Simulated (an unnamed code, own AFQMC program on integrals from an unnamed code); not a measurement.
**SiGeS (triplet): AFQMC on the coupled-cluster ladder at angle Ge1–Si2–S3 = 180.0°, cc-pVDZ**

How near does AFQMC come to the top of the ladder for SiGeS (triplet)?

Method: cc-pVDZ, frozen cores; program: unnamed code, Gaussian basis, and an in-house AFQMC program on its integrals; all values are calculated.

To be run: PBE (unrestricted); r2SCAN (unrestricted); PBE0 (unrestricted); B3LYP (unrestricted); wB97M-V (unrestricted); B2PLYP (unrestricted); CCSD(T) on UHF; CCSDT(Q) on UHF; Phaseless AFQMC, CISD trial on UHF; Phaseless AFQMC, single-determinant trial on UHF; Free-projection AFQMC, CISD trial on UHF.

## (1) The system

The geometry derives from a PBE0/def2-TZVP stationary point (not a proven minimum). One angle is set to the value named; bond lengths are kept. No spin-orbit coupling is included. The filled d shell of Ge may be among the frozen orbitals whatever the setting's name suggests.

3 atoms, charge 0, spin multiplicity 3.

Atoms are counted from 1 here; the program's logs count them from 0.

Bond lengths: Ge1–Si2 2.313 Å, Si2–S3 1.935 Å. Angles: Ge1–Si2–S3 180.0°.

## (2) PBE (unrestricted)

in.yaml

```yaml
crystal:
  periodic: [false, false, false]
  atoms:
    - {symbol: Ge, position_ang: [0.000000, 0.000000, 2.186933]}
    - {symbol: Si, position_ang: [0.000000, 0.000000, -0.125967]}
    - {symbol: S, position_ang: [0.000000, 0.000000, -2.060967]}
basis:
  gaussian: {orbitals: cc-pVDZ}
magnetization: {spin_polarized: true, initial_magnetization: 2}
hamiltonian: {xc: {name: PBE}}
output: {orbitals: {seedname: orbitals}}
```

Run with:

```console
$ dft run in.yaml --threads 1 --pin off --events-out ev --progress --plain --max-ram 1382MiB
```

Standard output:

```text
Functional definition: PBE
  name "PBE"
  cite "Perdew, Burke & Ernzerhof, Phys. Rev. Lett. 77, 3865 (1996) doi:10.1103/PhysRevLett.77.3865"
  parent pbe
  parameter kappa = 0.804
  parameter beta = 0.06672455060314922
  exchange = pbe_x(kappa = kappa, mu = beta*pi^2/3)
  correlation = pbe_c(beta = beta)
706 factors; integrals over basis functions are off by at most 7.8e-4 eV
mean field evaluation 1: about -75210.8572 eV, gradient 1.6e1 eV
mean field evaluation 2: about -75158.4568 eV, gradient 7.3e1 eV
mean field evaluation 4: about -75212.3995 eV, gradient 6.4e0 eV
mean field evaluation 8: about -75212.7269 eV, gradient 1.9e-1 eV
mean field evaluation 16: about -75212.7272 eV, gradient 2.4e-5 eV
mean field -75212.72716556 eV, -2764.0167423168 hartree, gradient 2.4e-5 eV, S^2 2.003151; 0 other end points of the search recorded, 0 dependent functions left out
reference -75212.72719500 eV, -2764.0167433989 hartree; 32, 30 occupied and 31, 33 virtual orbitals, 706 factors
Total energy: -75212.72719500 eV, -2764.0167433989 hartree
```

It took 1.1 s on 1 thread of AMD EPYC 9R45 (Zen 5), shared host.

From the report: ⟨S²⟩ of the determinant 2.003 (pure triplet: 2.00).

## (3) r2SCAN (unrestricted)

Changes to in.yaml since step 2:

```diff
@@ -9,3 +9,2 @@
 magnetization: {spin_polarized: true, initial_magnetization: 2}
-hamiltonian: {xc: {name: PBE}}
-output: {orbitals: {seedname: orbitals}}
+hamiltonian: {xc: {name: r2SCAN}}
```

Launched as before.

Standard output:

```text
Functional definition: r2SCAN
  name "r2SCAN"
  cite "Furness, Kaplan, Ning, Perdew & Sun, J. Phys. Chem. Lett. 11, 8208 (2020) doi:10.1021/acs.jpclett.0c02405"
  cite "Furness, Kaplan, Ning, Perdew & Sun, J. Phys. Chem. Lett. 11, 9248 (2020) doi:10.1021/acs.jpclett.0c03077"
  parent r2scan
  parameter k0 = 0.174
  parameter k1 = 0.065
  parameter a1 = 4.9479
  exchange = r2scan_x(k0 = k0, k1 = k1, a1 = a1)
  correlation = r2scan_c
706 factors; integrals over basis functions are off by at most 7.8e-4 eV
mean field evaluation 1: about -75226.5862 eV, gradient 1.4e1 eV
mean field evaluation 2: about -75198.3835 eV, gradient 5.9e1 eV
mean field evaluation 4: about -75227.8679 eV, gradient 4.5e0 eV
mean field evaluation 8: about -75228.0148 eV, gradient 3.1e-1 eV
mean field evaluation 16: about -75228.0159 eV, gradient 1.6e-4 eV
mean field -75228.01585438 eV, -2764.5785912680 hartree, gradient 5.1e-5 eV, S^2 2.008791; 0 other end points of the search recorded, 0 dependent functions left out
reference -75228.01586381 eV, -2764.5785916145 hartree; 32, 30 occupied and 31, 33 virtual orbitals, 706 factors
Total energy: -75228.01586381 eV, -2764.5785916145 hartree
```

It took 2.2 s on 1 thread of AMD EPYC 9R45 (Zen 5), shared host.

From the report: ⟨S²⟩ of the determinant 2.009 (pure triplet: 2.00).

## (4) PBE0 (unrestricted)

Changes to in.yaml since step 3:

```diff
@@ -9,2 +9,3 @@
 magnetization: {spin_polarized: true, initial_magnetization: 2}
-hamiltonian: {xc: {name: r2SCAN}}
+hamiltonian: {xc: {name: PBE0}}
+output: {orbitals: {seedname: orbitals}}
```

Same command.

Standard output:

```text
Functional definition: PBE0
  name "PBE0"
  cite "Adamo & Barone, J. Chem. Phys. 110, 6158 (1999) doi:10.1063/1.478522"
  cite "Perdew, Burke & Ernzerhof, Phys. Rev. Lett. 77, 3865 (1996) doi:10.1103/PhysRevLett.77.3865"
  parent pbe
  parameter a = 0.25
  parameter kappa = 0.804
  parameter beta = 0.06672455060314922
  exchange = (1 - a)*pbe_x(kappa = kappa, mu = beta*pi^2/3) + a*exact_x
  correlation = pbe_c(beta = beta)
706 factors; integrals over basis functions are off by at most 7.8e-4 eV
mean field evaluation 1: about -75213.9218 eV, gradient 1.4e1 eV
mean field evaluation 2: about -75201.2733 eV, gradient 4.2e1 eV
mean field evaluation 4: about -75215.3904 eV, gradient 2.9e0 eV
mean field evaluation 8: about -75215.5273 eV, gradient 1.5e-1 eV
mean field evaluation 16: about -75215.5275 eV, gradient 1.4e-4 eV
mean field -75215.52753544 eV, -2764.1196540118 hartree, gradient 2.7e-5 eV, S^2 2.006435; 0 other end points of the search recorded, 0 dependent functions left out
reference -75215.52755756 eV, -2764.1196548246 hartree; 32, 30 occupied and 31, 33 virtual orbitals, 706 factors
Total energy: -75215.52755756 eV, -2764.1196548246 hartree
```

Run time: 1.7 s. Hardware: 1 thread of AMD EPYC 9R45 (Zen 5), shared host.

From the report: ⟨S²⟩ of the determinant 2.006 (pure triplet: 2.00).

## (5) B3LYP (unrestricted)

Changes to in.yaml since step 4:

```diff
@@ -9,3 +9,2 @@
 magnetization: {spin_polarized: true, initial_magnetization: 2}
-hamiltonian: {xc: {name: PBE0}}
-output: {orbitals: {seedname: orbitals}}
+hamiltonian: {xc: {name: B3LYP}}
```

The command is unchanged.

Standard output, cut to the lines that bear on the results:

```text
Functional definition: B3LYP
  name "B3LYP"
  cite "Stephens, Devlin, Chabalowski & Frisch, J. Phys. Chem. 98, 11623 (1994) doi:10.1021/j100096a001"
  cite "Becke, Phys. Rev. A 38, 3098 (1988) doi:10.1103/PhysRevA.38.3098"
  cite "Lee, Yang & Parr, Phys. Rev. B 37, 785 (1988) doi:10.1103/PhysRevB.37.785"
  cite "Vosko, Wilk & Nusair, Can. J. Phys. 58, 1200 (1980) doi:10.1139/p80-159"
[...]
706 factors; integrals over basis functions are off by at most 7.8e-4 eV
[...]
mean field -75231.81720225 eV, -2764.7182882254 hartree, gradient 2.5e-5 eV, S^2 2.004819; 0 other end points of the search recorded, 0 dependent functions left out
reference -75231.81740768 eV, -2764.7182957750 hartree; 32, 30 occupied and 31, 33 virtual orbitals, 706 factors
Total energy: -75231.81740768 eV, -2764.7182957750 hartree
```

Wall time 1.5 s (1 thread of AMD EPYC 9R45 (Zen 5), shared host).

From the report: ⟨S²⟩ of the determinant 2.005 (pure triplet: 2.00).

## (6) wB97M-V (unrestricted)

Changes to in.yaml since step 5:

```diff
@@ -9,2 +9,3 @@
 magnetization: {spin_polarized: true, initial_magnetization: 2}
-hamiltonian: {xc: {name: B3LYP}}
+hamiltonian: {xc: {name: wB97M-V}}
+output: {orbitals: {seedname: orbitals}}
```

The command is unchanged.

Standard output, cut to the lines that bear on the results:

```text
Functional definition: wB97M-V
  name "wB97M-V"
  cite "Mardirossian & Head-Gordon, J. Chem. Phys. 144, 214110 (2016) doi:10.1063/1.4952647"
  cite "Becke, J. Chem. Phys. 107, 8554 (1997) doi:10.1063/1.475007"
  cite "Vydrov & Van Voorhis, J. Chem. Phys. 133, 244103 (2010) doi:10.1063/1.3521275"
  # Of w^i u^j: cxij and so on, Table III.
[...]
  gx(w, u) = 1 - cx + cx01*u + cx10*w
  gss(w, u) = css00 + css04*u^4 + css10*w + css20*w^2 + css43*w^4*u^3
  gos(w, u) = cos00 + cos10*w + (cos20 + cos21*u)*w^2 + (cos60 + cos61*u)*w^6
[...]
      + integral(e_c_pw_mod_opposite_spin*gos(b97_w_opposite, b97_u_opposite)) + vv10(b, c)
706 factors; integrals over basis functions are off by at most 7.8e-4 eV
193 factors; integrals over basis functions are off by at most 9.0e-6 eV
[...]
mean field -75225.56494815 eV, -2764.4885221252 hartree, gradient 6.2e-5 eV, S^2 2.008151; 0 other end points of the search recorded, 0 dependent functions left out
reference -75225.56497950 eV, -2764.4885232774 hartree; 32, 30 occupied and 31, 33 virtual orbitals, 706 factors
Total energy: -75225.56497950 eV, -2764.4885232774 hartree
```

It took 6.5 s on 1 thread of AMD EPYC 9R45 (Zen 5), shared host; peak memory 0.31 GiB.

From the report: ⟨S²⟩ of the determinant 2.008 (pure triplet: 2.00).

## (7) B2PLYP (unrestricted)

Changes to in.yaml since step 6:

```diff
@@ -9,3 +9,3 @@
 magnetization: {spin_polarized: true, initial_magnetization: 2}
-hamiltonian: {xc: {name: wB97M-V}}
-output: {orbitals: {seedname: orbitals}}
+hamiltonian: {xc: {name: B2PLYP}}
+correlation: {electrons: outside_noble_gas}
```

Same command.

Standard output, cut to the lines that bear on the results:

```text
Functional definition: B2PLYP
  name "B2PLYP"
  cite "Grimme, J. Chem. Phys. 124, 034108 (2006) doi:10.1063/1.2148954"
  cite "Becke, Phys. Rev. A 38, 3098 (1988) doi:10.1103/PhysRevA.38.3098"
  cite "Lee, Yang & Parr, Phys. Rev. B 37, 785 (1988) doi:10.1103/PhysRevB.37.785"
[...]
706 factors; integrals over basis functions are off by at most 7.8e-4 eV
[...]
mean field -75208.64429179 eV, -2763.8666994731 hartree, gradient 5.3e-6 eV, S^2 2.011576; 0 other end points of the search recorded, 0 dependent functions left out
24 core orbitals not correlated: weight in the atoms' cores, before any rotation towards them, 0.999 or more for the frozen orbitals, at most 0.000 for the correlated occupied ones
reference -75208.64442236 eV, -2763.8667042716 hartree; 8, 6 occupied and 31, 33 virtual orbitals, 706 factors
second order -9.37214252 eV of doubles, -0.00000000 eV of singles
Total energy: -75211.17490084 eV, -2763.9596976406 hartree
```

It took 2 s on 1 thread of AMD EPYC 9R45 (Zen 5), shared host.

From the report: ⟨S²⟩ of the determinant 2.012 (pure triplet: 2.00).

## (8) CCSD(T) on UHF

Changes to in.yaml since step 7:

```diff
@@ -9,3 +9,2 @@
 magnetization: {spin_polarized: true, initial_magnetization: 2}
-hamiltonian: {xc: {name: B2PLYP}}
-correlation: {electrons: outside_noble_gas}
+correlation: {method: ccsd_t, electrons: outside_noble_gas, hamiltonian_folder: ham}
```

Same command.

Standard output, cut to the lines that bear on the results:

```text
Functional definition: HF
  name "HF"
  cite "Fock, Z. Phys. 61, 126 (1930) doi:10.1007/BF01340294"
  parent pbe
[...]
706 factors; integrals over basis functions are off by at most 7.8e-4 eV
[...]
mean field -75152.18304899 eV, -2761.7917870711 hartree, gradient 1.4e-6 eV, S^2 2.027187; 2 other end points of the search recorded, 0 dependent functions left out
determinant -75152.18304899 eV, -2761.7917870711 hartree, with singles and doubles -75160.14474399 eV, -2762.0843739659 hartree
determinant -75149.49496016 eV, -2761.6930016287 hartree, with singles and doubles -75157.40845858 eV, -2761.9838173318 hartree
determinant -75149.30646624 eV, -2761.6860746049 hartree, with singles and doubles -75157.07437542 eV, -2761.9715400018 hartree
24 core orbitals not correlated: weight in the atoms' cores, before any rotation towards them, 1.000 or more for the frozen orbitals, at most 0.000 for the correlated occupied ones
reference -75152.18304899 eV, -2761.7917870711 hartree; 8, 6 occupied and 31, 33 virtual orbitals, 706 factors
second order -7.12077686 eV of doubles, -0.00000000 eV of singles
cycle   1  -7.96184870 eV  change   -1.5e-4 eV  update   1.8e-3
[...]
cycle   9  -7.96260761 eV  change    5.2e-7 eV  update   2.1e-6
perturbative correction -0.41317719 eV, -0.0151839818 hartree
Total energy: -75160.55883379 eV, -2762.0995914852 hartree
```

Run time: 3.1 s. Hardware: 1 thread of AMD EPYC 9R45 (Zen 5), shared host.

From the report: ⟨S²⟩ of the determinant 2.027 (pure triplet: 2.00); correlation -8.3758 eV; T1 0.028; largest double amplitude 0.06.

This run also writes the integrals to the folder ham.

[end of part 1 of 2]
